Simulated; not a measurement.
# CO on a TiAl(101) slab cut from the P4/mmm phase: a line through a two-coordinate scan

How does the energy of CO on a TiAl(101) slab cut from the P4/mmm phase (12 atoms of substrate and one adsorbate in a 2 × 1 cell) vary with height of the CO axis above the plane of Al11, at distance C13-O14 = 1.302 Å?

Computed with an electronic-structure code (DFT PBE, scalar-relativistic, plane waves, PAW, unless a step's input says otherwise).

12 further runs of the same task are left out: 1 that didn't finish, 11 set aside as unsound or not needed.

**1. The starting structure**

It takes space group P1 (No. 1, triclinic). The conventional cell has a = 4.958 Å, b = 5.644 Å, c = 22.687 Å, α = 90.00°, β = 90.00°, γ = 90.00°. Ti (site symmetry 1) has 3 Ti at 2.78 to 2.82 Å and 6 Al at 2.84 to 2.85 Å as nearest neighbours. Around Al (site symmetry 1) lie 3 Al at 2.77 to 2.82 Å and 6 Ti at 2.85 to 2.86 Å. Around Ti (site symmetry 1) lie 4 Ti at 2.74 to 2.82 Å and 8 Al at 2.84 to 2.91 Å. Al (site symmetry 1) has 4 Al at 2.77 to 2.87 Å and 8 Ti at 2.80 to 2.86 Å as nearest neighbours. Only part of the 14 independent sites is listed.

Structure file:

```
CELL_PARAMETERS angstrom
5.64418 0.00000 0.00000
0.00000 4.95825 0.00000
0.00000 0.00000 22.68732
ATOMIC_POSITIONS crystal
Ti 0.00000 0.32396 0.17631
Ti 0.50000 0.32396 0.17631
Al 0.25000 0.82396 0.17631
Al 0.75000 0.82396 0.17631
Ti 0.00000 0.63771 0.27794
Ti 0.50000 0.63771 0.27794
Al 0.25000 0.14022 0.27702
Al 0.75000 0.14022 0.27702
Ti 0.00000 0.95957 0.37601
Ti 0.50000 0.95957 0.37601
Al 0.25000 0.45661 0.38292
Al 0.75000 0.45661 0.38292
C 0.88466 0.62426 0.43228
O 0.11534 0.62426 0.43228
```

This is the geometry of the first run shown, built on a cell relaxed beforehand with the same method.

**2. What is varied**

Atoms count from 1 in the order of the input.

CO lies flat over one site of a rigid substrate while its bond length and height are varied.

The axes are (1) distance C13-O14: 8 values from 1.040 to 2.955 Å; (2) height of the CO axis above the plane of Al11: 8 values from 0.80 to 3.60 Å.

Nothing else is relaxed. Points are written as (first, second).

**3. The run at (1.302 Å, 1.12 Å)**

A dipole layer in the vacuum cancels the field that periodic copies would set up if the slab's two faces differ.

Contents of input.yaml:

```yaml
crystal:
  lattice:
    - [5.6441828185, 0.0, 0.0]
    - [0.0, 4.9582470464, 0.0]
    - [0.0, 0.0, 22.6873158495]
  atoms:
    - { symbol: Ti, position: [0.0, 0.3239558521, 0.176309971] }
    - { symbol: Ti, position: [0.5, 0.3239558521, 0.176309971] }
    - { symbol: Al, position: [0.25, 0.8239558521, 0.176309971] }
    - { symbol: Al, position: [0.75, 0.8239558521, 0.176309971] }
    - { symbol: Ti, position: [0.0, 0.6377058009, 0.2779398644] }
    - { symbol: Ti, position: [0.5, 0.6377058009, 0.2779398644] }
    - { symbol: Al, position: [0.25, 0.140217807, 0.2770225359] }
    - { symbol: Al, position: [0.75, 0.140217807, 0.2770225359] }
    - { symbol: Ti, position: [0.0, 0.9595688062, 0.3760110225] }
    - { symbol: Ti, position: [0.5, 0.9595688062, 0.3760110225] }
    - { symbol: Al, position: [0.25, 0.4566105095, 0.3829151014] }
    - { symbol: Al, position: [0.75, 0.4566105095, 0.3829151014] }
    - { symbol: C, position: [-0.1153399918, 0.624263275, 0.4322818933] }
    - { symbol: O, position: [0.1153399918, 0.624263275, 0.4322818933] }
basis:
  ecutwfc: 420
kpoints:
  mp_grid: { grid: [5, 6, 1] }
hamiltonian:
  xc: pbe
scf:
  occupations: { method: gaussian, width: 0.1 }
output:
  forces: true
  eigenvalues: true
efield:
  axis: 3
  dipole_correction: true
  ramp_width: 0.04
```

Launch:

```sh
$ dft run input.yaml --threads 4 --pin off --max-ram 12288MiB --backend cpu --events-out ev --progress --plain --runs-dir out
```

Standard output, cut to the lines that bear on the results:

```text
Warning: RAYON_NUM_THREADS=4 ignored (pool sized by the plan → 4); use --threads N
[...]
Pseudopotentials: kind: paw
Pseudopotential: Ti, paw, valence charge 12, recommended cutoff 420 eV (normal), Ti.paw
Pseudopotential: Al, paw, valence charge 3, recommended cutoff 420 eV (normal), Al.paw
Pseudopotential: C, paw, valence charge 4, recommended cutoff 420 eV (normal), C.paw
Pseudopotential: O, paw, valence charge 6, recommended cutoff 420 eV (normal), O.paw
Functional definition: PBE
[...]
Crystal: 14 atoms, lattice volume = 634.910 Å³
Basis set: ecut = 420 eV, 12453 PW (Γ), exchange–correlation on 80×72×320 points (8 copies of the dense FFT grid, shifted against one another)
Bands: 64, of which v1, the nominal top of the filled ones, is band 50 counted from 1 (49 counted from 0)
Symmetry: 1 space group operations
Space group: P1 (ITA 1), of the structure as read, at distance tolerance 8.6e-5 Å
k-points: 16 of 30 (time reversal used)
[...]
SCF iter   1: F=—  HF=-19035.583217 eV  |F-HF|=—  |Δ(HF+E_count)|=         —  Δρ=8.72e-3  dr2=2.30e0  ethr=1.77e-3  p=-0.092 e·Å  D=-2.63e-2 V/Å  ΔV_dip=0.60 eV  dr2_dipole=4.48e-1  V_vac-E_F(+/−)=4.85/4.25 eV  ⟨swp⟩=7.4  Hψ=4957  notcnv=0
[...]
SCF iter  10: F=-19035.500205 eV  HF=-19035.500204 eV  |F-HF|=1.83e-7  |Δ(HF+E_count)|=   5.45e-7  Δρ=2.34e-6  dr2=3.81e-8  ethr=1.00e-10  p=-0.070 e·Å  D=-1.99e-2 V/Å  ΔV_dip=0.45 eV  dr2_dipole=1.13e-10  V_vac-E_F(+/−)=4.63/4.18 eV  ⟨swp⟩=16.2  Hψ=5068  notcnv=0
[...]
SCF converged after 10 iterations
Free energy (F): -19035.500205 eV
[...]
E sigma→0 (E₀):  -19035.456766 eV
Entropy (-TS):   -0.086877 eV (-6.205 meV/atom)
Fermi energy:    0.694329 eV
Dipole field:    D = -0.019894 V/Å  (p = -0.069802 e·Å, saw-weighted, corrected)
Work function:   Φ+ = 4.6293 eV   Φ− = 4.1780 eV
Levels:          The Fermi level and band energies are counted from a zero that moves with the ramp; work functions are not
[...]
--- Forces (eV/Å), atoms counted from 1 ---
  atom   1  Ti    -0.03607147    -0.01776142     0.32312414
  atom   2  Ti     0.00825305     0.06517913     0.23019668
  atom   3  Al     0.03410485     0.05428467    -0.22902573
  atom   4  Al    -0.03347655     0.03169633    -0.25614925
  atom   5  Ti    -0.04107167    -0.11802121    -0.30920994
  atom   6  Ti    -0.24607362    -0.01979623     0.21134763
  atom   7  Al     0.02561742    -0.01838904    -0.08451905
  atom   8  Al    -0.04693473    -0.03023521    -0.06324123
[...]
--- Band table (eV; the first three rows and the last of 16) ---
[...]
```

Run time: 18 s. Hardware: 4 threads of Arm Neoverse V1, shared host; peak memory 1.4 GiB.

Read from this run: work function 4.63 eV (top face), 4.18 eV (bottom face); dipole along +c -0.070 e·Å per cell.

**4. Point (1.302 Å, 1.44 Å)**

input.yaml, as its differences from that of step 3:

```diff
@@ -18,4 +18,4 @@
     - { symbol: Al, position: [0.75, 0.4566105095, 0.3829151014] }
-    - { symbol: C, position: [-0.1153399918, 0.624263275, 0.4322818933] }
-    - { symbol: O, position: [0.1153399918, 0.624263275, 0.4322818933] }
+    - { symbol: C, position: [-0.1153399918, 0.624263275, 0.446386691] }
+    - { symbol: O, position: [0.1153399918, 0.624263275, 0.446386691] }
 basis:
```

Launch:

```sh
$ dft run input.yaml --threads 4 --pin off --max-ram 12288MiB --backend cpu --events-out ev --progress --plain --runs-dir out
```

Standard output, cut to the lines that bear on the results:

```text
Warning: RAYON_NUM_THREADS=4 ignored (pool sized by the plan → 4); use --threads N
[...]
[... 6 set-up lines as earlier in the session ...]
[...]
Crystal: 14 atoms, lattice volume = 634.910 Å³
Basis set: ecut = 420 eV, 12453 PW (Γ), exchange–correlation on 80×72×320 points (8 copies of the dense FFT grid, shifted against one another)
Bands: 64, of which v1, the nominal top of the filled ones, is band 50 counted from 1 (49 counted from 0)
[... 2 set-up lines as earlier in the session ...]
[...]
SCF converged after 10 iterations
Free energy (F): -19037.640457 eV
[...]
E sigma→0 (E₀):  -19037.597852 eV
Entropy (-TS):   -0.085210 eV (-6.086 meV/atom)
Fermi energy:    0.583328 eV
Dipole field:    D = -0.034328 V/Å  (p = -0.120448 e·Å, saw-weighted, corrected)
Work function:   Φ+ = 4.9620 eV   Φ− = 4.1832 eV
Levels:          The Fermi level and band energies are counted from a zero that moves with the ramp; work functions are not
[...]
--- Forces (eV/Å), atoms counted from 1 ---
  atom   1  Ti    -0.04438008    -0.03308480     0.27288553
  atom   2  Ti     0.00968574     0.04813566     0.19643894
  atom   3  Al     0.02370701     0.04539360    -0.21994827
  atom   4  Al    -0.03536610     0.03301943    -0.25536780
  atom   5  Ti     0.02360593    -0.16271212    -0.04704688
  atom   6  Ti    -0.12736680    -0.07127367     0.22723458
  atom   7  Al     0.01451652    -0.06433917    -0.09528850
  atom   8  Al    -0.05042133    -0.02070996    -0.04450519
[...]
--- Band table (eV; the first three rows and the last of 16) ---
[...]
```

It took 19 s on 4 threads of Arm Neoverse V1, shared host; peak memory 1.4 GiB.

This gives work function 4.96 eV (top face), 4.18 eV (bottom face); dipole along +c -0.120 e·Å per cell.

**5. Point (1.302 Å, 1.76 Å)**

input.yaml, as its differences from that of step 4:

```diff
@@ -18,4 +18,4 @@
     - { symbol: Al, position: [0.75, 0.4566105095, 0.3829151014] }
-    - { symbol: C, position: [-0.1153399918, 0.624263275, 0.446386691] }
-    - { symbol: O, position: [0.1153399918, 0.624263275, 0.446386691] }
+    - { symbol: C, position: [-0.1153399918, 0.624263275, 0.4604914887] }
+    - { symbol: O, position: [0.1153399918, 0.624263275, 0.4604914887] }
 basis:
@@ -31,2 +31,6 @@
   eigenvalues: true
+  write_density: true
+  write_potential: true
+  elf: true
+  volumetric_format: npy
 efield:
```

Launch:

```sh
$ dft run input.yaml --threads 4 --pin off --max-ram 12288MiB --backend cpu --events-out ev --progress --plain --runs-dir out
```

Standard output:

```text
[... 41 lines left out ...]
SCF 1 converged in 9 iterations: F = -19037.887070 eV  dr2 = 4.53e-8
WARN: The output density's exchange-correlation potential varies sharply where the density is thin. Do not read a vacuum level from v_tot or v_xc, or from such a field of the output density. On a cell that repeats whose density bears no net charge and no dipole along the vacuum's axis use v_es (v_loc + v_h of the components); under efield.dipole_correction with no amplitude use v_es + v_field, which holds any external_charges[].barrier, or the levels of the report's work_function block, which leave it out; under a non-zero efield.amplitude the vacuum is tilted and has no level; on a cell that repeats and bears such a dipole with no correction it is tilted too, and efield.dipole_correction with no amplitude gives each side of its ramp a level where efield: is served; in a cell that repeats whose density bears a net charge (total_charge, or a fill off its count) it is curved and has none; of a slab under crystal.periodic whose density bears no net charge use v_es, which has a level on each side, short of where the two are joined; of another it falls or rises all the way out and has none; of a slab beside external_charges read slab_vacuum_level instead, which it has where they leave it neutral. The grid or the basis barely resolves most such structure, and the values can differ between equally converged runs; as a rule a tighter scf.convergence.dr2_threshold does not remove it. Where the density itself ripples (under the LDA too) a higher basis.ecutwfc lessens it. The files hold the spikes' plane waves up to the density's cutoff. Files: v_tot_of_output_density and the like, and their columns of v_z.tsv (output.write_potential); v_xc_of_output_density and the like, and their columns of v_comp_z.tsv (output.write_potential_components). Measured: with its Gaussian average of σ = 0.25 Å subtracted twice, the exchange-correlation potential is over 0.1 eV at 91 of the grid points where the equally averaged density (valence and model cores) is under 1e-3 e/Å³, and 0.274 eV at the most among them, at an averaged density of 9.0e-4 e/Å³. The input density's (outcome.potential() and, of a run that writes arrays, v_tot and v_xc) is over 0.1 eV, so measured, at 208 points of its own thin density, 0.275 eV at the most. See output.write_potential in the manual, Limitations
SCF converged after 9 iterations
Free energy (F): -19037.887070 eV
Harris-Foulkes:  -19037.887070 eV  (|F-HF|=9.22e-8)
Internal energy: -19037.805727 eV  (E = F + TS)
E sigma→0 (E₀):  -19037.846398 eV
Entropy (-TS):   -0.081343 eV (-5.810 meV/atom)
Fermi energy:    0.536505 eV
Dipole field:    D = -0.041091 V/Å  (p = -0.144176 e·Å, saw-weighted, corrected)
Work function:   Φ+ = 5.1180 eV   Φ− = 4.1858 eV
Levels:          The Fermi level and band energies are counted from a zero that moves with the ramp; work functions are not
--- Per-component energies (eV) ---
  E_band       = -2017.739234
  E_kinetic    = 2022.391711
  E_local      = -61231.544646  (includes V_loc(G=0)·N_el)
  E_nonlocal   = 193.669922
  E_hartree    = 29570.391106
  E_xc         = -937.453616
  E_vxc        = -1048.578273  (∫ρ·V_xc dr)
  E_paw        = -9349.006089  (= ΣΔE_a)
  E_vpaw       = -1092.336318  (= ΣTr[D̂ρ^β])
  E_aug_tail   = 0.003129  (compensation charges beyond the density's cutoff)
  E_efield     = 0.002962  (sawtooth field / dipole correction)
  E_vefield    = -2.130214  (∫n·V_field dr)
  E_ewald      = 20693.739794
  E_smearing   = -0.081343  (= −TS)
  E_closure    = 0.000000  (closes the sum)
  Σ components = -19037.887070   (vs F -19037.887070, Δ=0.00e0)
--- Forces (eV/Å), atoms counted from 1 ---
  atom   1  Ti    -0.02571623    -0.02090079     0.24552437
  atom   2  Ti     0.00277072    -0.00528606     0.18143554
  atom   3  Al     0.00542411     0.03772123    -0.23467613
  atom   4  Al    -0.02282913     0.02302051    -0.26962543
  atom   5  Ti     0.06646532    -0.20278992     0.18038619
  atom   6  Ti    -0.07799692    -0.10248825     0.16691847
  atom   7  Al     0.01284861    -0.02834651    -0.09233706
  atom   8  Al    -0.04551308     0.00557027    -0.03071172
  atom   9  Ti    -0.06194276    -0.35407579     0.42505970
  atom  10  Ti     0.23029940     0.41567017     0.14525448
  atom  11  Al     0.19810389    -0.42115820     0.00614827
  atom  12  Al    -0.73811083    -0.41997534    -0.44810670
  atom  13  C      2.37819273     0.21290951    -0.52390680
  atom  14  O     -1.92198000     0.86010985     0.24861800
  max |Σ_I F_I| component: 1.93e-5 eV/Å
--- Band table (eV; the first three rows and the last of 16) ---
  k-point 0: bands = ["-56.3430", "-56.2967", "-56.2857", "-56.1950", "-55.9512", "-55.8814", "-32.7938", "-32.7637", "-32.7371", "-32.6783", "-32.6500", "-32.6379", "-32.5923", "-32.5748", "-32.5612", "-32.5100", "-32.3872", "-32.3557", "-32.2936", "-32.2215", "-32.1560", "-32.1070", "-32.0454", "-31.9215", "-21.9463", "-9.6522", "-8.1171", "-7.2868", "-5.7735", "-5.6950", "-4.9315", "-3.9373", "-3.7005", "-3.3540", "-2.7273", "-1.9976", "-1.7471", "-1.6408", "-1.6289", "-1.5376", "-1.1908", "-1.0852", "-1.0549", "-0.7827", "-0.4469", "-0.2246", "-0.0612", "0.0970", "0.2004", "0.4255", "0.5669", "0.6763", "1.0321", "1.4191", "1.5144", "1.5630", "1.7716", "1.9081", "2.1867", "2.3380", "2.3996", "2.4430", "2.5787", "2.6398"]
  k-point 1: bands = ["-56.3430", "-56.2967", "-56.2857", "-56.1950", "-55.9512", "-55.8814", "-32.7941", "-32.7638", "-32.7371", "-32.6782", "-32.6501", "-32.6383", "-32.5925", "-32.5752", "-32.5616", "-32.5102", "-32.3872", "-32.3555", "-32.2934", "-32.2215", "-32.1560", "-32.1070", "-32.0454", "-31.9215", "-21.9458", "-9.6498", "-7.9848", "-7.2067", "-5.8303", "-5.6140", "-4.9186", "-3.9715", "-3.7517", "-3.1965", "-2.7627", "-2.6518", "-1.9654", "-1.8742", "-1.7472", "-1.3692", "-1.0845", "-0.9169", "-0.7908", "-0.6042", "-0.2197", "-0.1830", "-0.1286", "0.1347", "0.1918", "0.3802", "0.4795", "0.7721", "0.9798", "1.2827", "1.4473", "1.5233", "1.7717", "1.9104", "2.0955", "2.2181", "2.3544", "2.3905", "2.5584", "2.6219"]
  k-point 2: bands = ["-56.3430", "-56.2967", "-56.2857", "-56.1949", "-55.9512", "-55.8815", "-32.7947", "-32.7640", "-32.7372", "-32.6780", "-32.6502", "-32.6392", "-32.5929", "-32.5759", "-32.5623", "-32.5105", "-32.3872", "-32.3552", "-32.2931", "-32.2215", "-32.1559", "-32.1070", "-32.0452", "-31.9215", "-21.9448", "-9.6450", "-7.6681", "-7.0046", "-5.9155", "-5.5639", "-4.9210", "-4.1280", "-3.8516", "-3.3148", "-2.8119", "-2.7465", "-2.3407", "-2.2152", "-1.6826", "-1.2721", "-1.0149", "-0.9069", "-0.7502", "-0.3166", "-0.1273", "-0.0266", "0.0358", "0.2064", "0.2746", "0.3553", "0.5336", "0.8149", "0.9425", "1.0857", "1.2033", "1.4267", "1.5811", "1.6507", "1.7776", "1.9917", "2.2217", "2.3612", "2.3740", "2.4807"]
  k-point 15: bands = ["-56.3247", "-56.3043", "-56.2890", "-56.2028", "-55.9381", "-55.8947", "-32.7765", "-32.7639", "-32.7503", "-32.6270", "-32.6094", "-32.5941", "-32.5518", "-32.5286", "-32.5231", "-32.4811", "-32.3821", "-32.3399", "-32.3100", "-32.3021", "-32.2323", "-32.0972", "-32.0827", "-32.0548", "-21.9451", "-9.7350", "-7.4604", "-6.7756", "-6.0563", "-5.7651", "-5.3092", "-4.7486", "-4.3361", "-3.6089", "-2.9412", "-2.0904", "-1.6336", "-1.4068", "-1.2032", "-0.8176", "-0.7364", "-0.6248", "-0.4184", "-0.3761", "0.0078", "0.0392", "0.1575", "0.2909", "0.4307", "0.5447", "0.6756", "0.7645", "0.9633", "1.1916", "1.2328", "1.3618", "1.4313", "1.6112", "1.7860", "2.0230", "2.1285", "2.1934", "2.2415", "2.3972"]
```

Run time: 26 s. Hardware: 4 threads of Arm Neoverse V1, shared host; peak memory 1.5 GiB.

This gives work function 5.12 eV (top face), 4.19 eV (bottom face); dipole along +c -0.144 e·Å per cell.

Plane-averaged electrostatic potential energy of an electron across the slab, counted from the Fermi level:

(z (Å), V (eV)): (0.00, 4.18), (0.28, 4.18), (0.57, 4.17), (0.85, 4.16), (1.42, 4.07), (1.70, 3.96), (1.99, 3.74), (2.27, 3.32), (2.55, 2.51), (2.84, 1.03), (3.40, -6.28), (3.69, -9.27), (3.97, -10.20), (4.25, -9.49), (4.54, -6.88), (4.82, -2.73), (5.39, -1.67), (5.67, -5.65), (5.96, -8.95), (6.24, -10.23), (6.52, -9.75), (6.81, -7.32), (7.37, -0.60), (7.66, -1.43), (7.94, -5.23), (8.22, -8.84), (8.51, -10.18), (8.79, -9.76), (9.36, -3.93), (9.64, -0.60), (9.93, -0.10), (10.21, -1.40), (10.49, -1.61), (10.78, 0.47), (11.34, 4.44), (11.63, 4.85), (11.91, 5.01), (12.19, 5.07), (12.48, 5.10), (12.76, 5.11), (13.33, 5.12), (13.61, 5.12), (13.90, 5.12), (14.18, 5.12), (14.46, 5.12), (14.75, 5.12), (15.31, 5.12), (15.60, 5.12), (15.88, 5.12), (16.16, 5.12)

Density in a lattice plane of the grid's cell (edges 5.64 and 22.69 Å, at 0.624 of the third edge), which holds Ti and C and O.

Ten even steps from ' ' (0.00 e/Å³) to '@' (5.20 e/Å³):
```
            
            
            
            
            
            
            
            
            
            
--%%      --
            
            
@@    @@    
++    ++    
            
            
            
            
            
```
Columns run along the first of these edges and rows up along the second, over one cell in 6 and 20 even steps from the bottom left corner. Atoms in the plane (fractional): Ti at (0.00, 0.28), Ti at (0.50, 0.28), C at (0.88, 0.46), O at (0.12, 0.46).

ELF in the same plane.

Values, 12 rows by 6 columns:
```
0.00 0.00 0.00 0.00 0.00 0.00
0.00 0.00 0.00 0.00 0.00 0.00
0.00 0.00 0.00 0.00 0.00 0.00
0.00 0.00 0.00 0.00 0.00 0.00
0.00 0.00 0.00 0.00 0.02 0.04
0.31 0.78 0.18 0.00 0.69 0.92
0.21 0.49 0.32 0.52 0.32 0.75
0.24 0.55 0.50 0.21 0.51 0.51
0.60 0.13 0.14 0.58 0.14 0.13
0.45 0.73 0.72 0.46 0.72 0.73
0.10 0.28 0.27 0.10 0.28 0.28
0.00 0.00 0.00 0.00 0.00 0.00
```
Columns run along the first of these edges and rows up along the second, over one cell in 6 and 12 even steps from the bottom left corner. Atoms in the plane (fractional): Ti at (0.00, 0.28), Ti at (0.50, 0.28), C at (0.88, 0.46), O at (0.12, 0.46).

Both are smooth fields of the valence electrons: close to the nuclei they are not physical.

The highest ELF values outside the cores: 0.95 beside C, off the lines to its neighbours, 0.9 Å from C; 0.92 beside Al, off the lines to its neighbours, 1.2 Å from Al; 0.89 beside O, off the lines to its neighbours, 0.6 Å from O.

**6. The run at (1.302 Å, 2.60 Å)**

input.yaml, as its differences from that of step 5:

```diff
@@ -18,4 +18,4 @@
     - { symbol: Al, position: [0.75, 0.4566105095, 0.3829151014] }
-    - { symbol: C, position: [-0.1153399918, 0.624263275, 0.4604914887] }
-    - { symbol: O, position: [0.1153399918, 0.624263275, 0.4604914887] }
+    - { symbol: C, position: [-0.1153399918, 0.624263275, 0.4975165826] }
+    - { symbol: O, position: [0.1153399918, 0.624263275, 0.4975165826] }
 basis:
@@ -31,6 +31,2 @@
   eigenvalues: true
-  write_density: true
-  write_potential: true
-  elf: true
-  volumetric_format: npy
 efield:
```

Launch:

```sh
$ dft run input.yaml --threads 4 --pin off --max-ram 12288MiB --backend cpu --events-out ev --progress --plain --runs-dir out
```

Standard output, cut to the lines that bear on the results:

```text
Warning: RAYON_NUM_THREADS=4 ignored (pool sized by the plan → 4); use --threads N
[...]
[... 6 set-up lines as earlier in the session ...]
[...]
Crystal: 14 atoms, lattice volume = 634.910 Å³
Basis set: ecut = 420 eV, 12453 PW (Γ), exchange–correlation on 80×72×320 points (8 copies of the dense FFT grid, shifted against one another)
Bands: 64, of which v1, the nominal top of the filled ones, is band 50 counted from 1 (49 counted from 0)
[... 2 set-up lines as earlier in the session ...]
[...]
SCF converged after 9 iterations
Free energy (F): -19037.547319 eV
[...]
E sigma→0 (E₀):  -19037.509813 eV
Entropy (-TS):   -0.075011 eV (-5.358 meV/atom)
Fermi energy:    0.597025 eV
Dipole field:    D = -0.034345 V/Å  (p = -0.120508 e·Å, saw-weighted, corrected)
Work function:   Φ+ = 4.9648 eV   Φ− = 4.1856 eV
Levels:          The Fermi level and band energies are counted from a zero that moves with the ramp; work functions are not
[...]
--- Forces (eV/Å), atoms counted from 1 ---
  atom   1  Ti     0.00409855     0.00845965     0.27908626
  atom   2  Ti    -0.00254686    -0.05158481     0.24286686
  atom   3  Al    -0.00758160     0.00080564    -0.29511228
  atom   4  Al     0.00250572     0.00828371    -0.29811931
  atom   5  Ti     0.01936612    -0.09291903     0.09867015
  atom   6  Ti     0.00060634    -0.03635837     0.02938603
  atom   7  Al     0.00041285     0.04706731     0.00031322
  atom   8  Al    -0.00326329     0.03891832    -0.00969143
[...]
--- Band table (eV; the first three rows and the last of 16) ---
[...]
```

Run time: 17 s. Hardware: 4 threads of Arm Neoverse V1, shared host; peak memory 1.4 GiB.

From the log: work function 4.96 eV (top face), 4.19 eV (bottom face); dipole along +c -0.121 e·Å per cell.

[end of part 1 of 2]
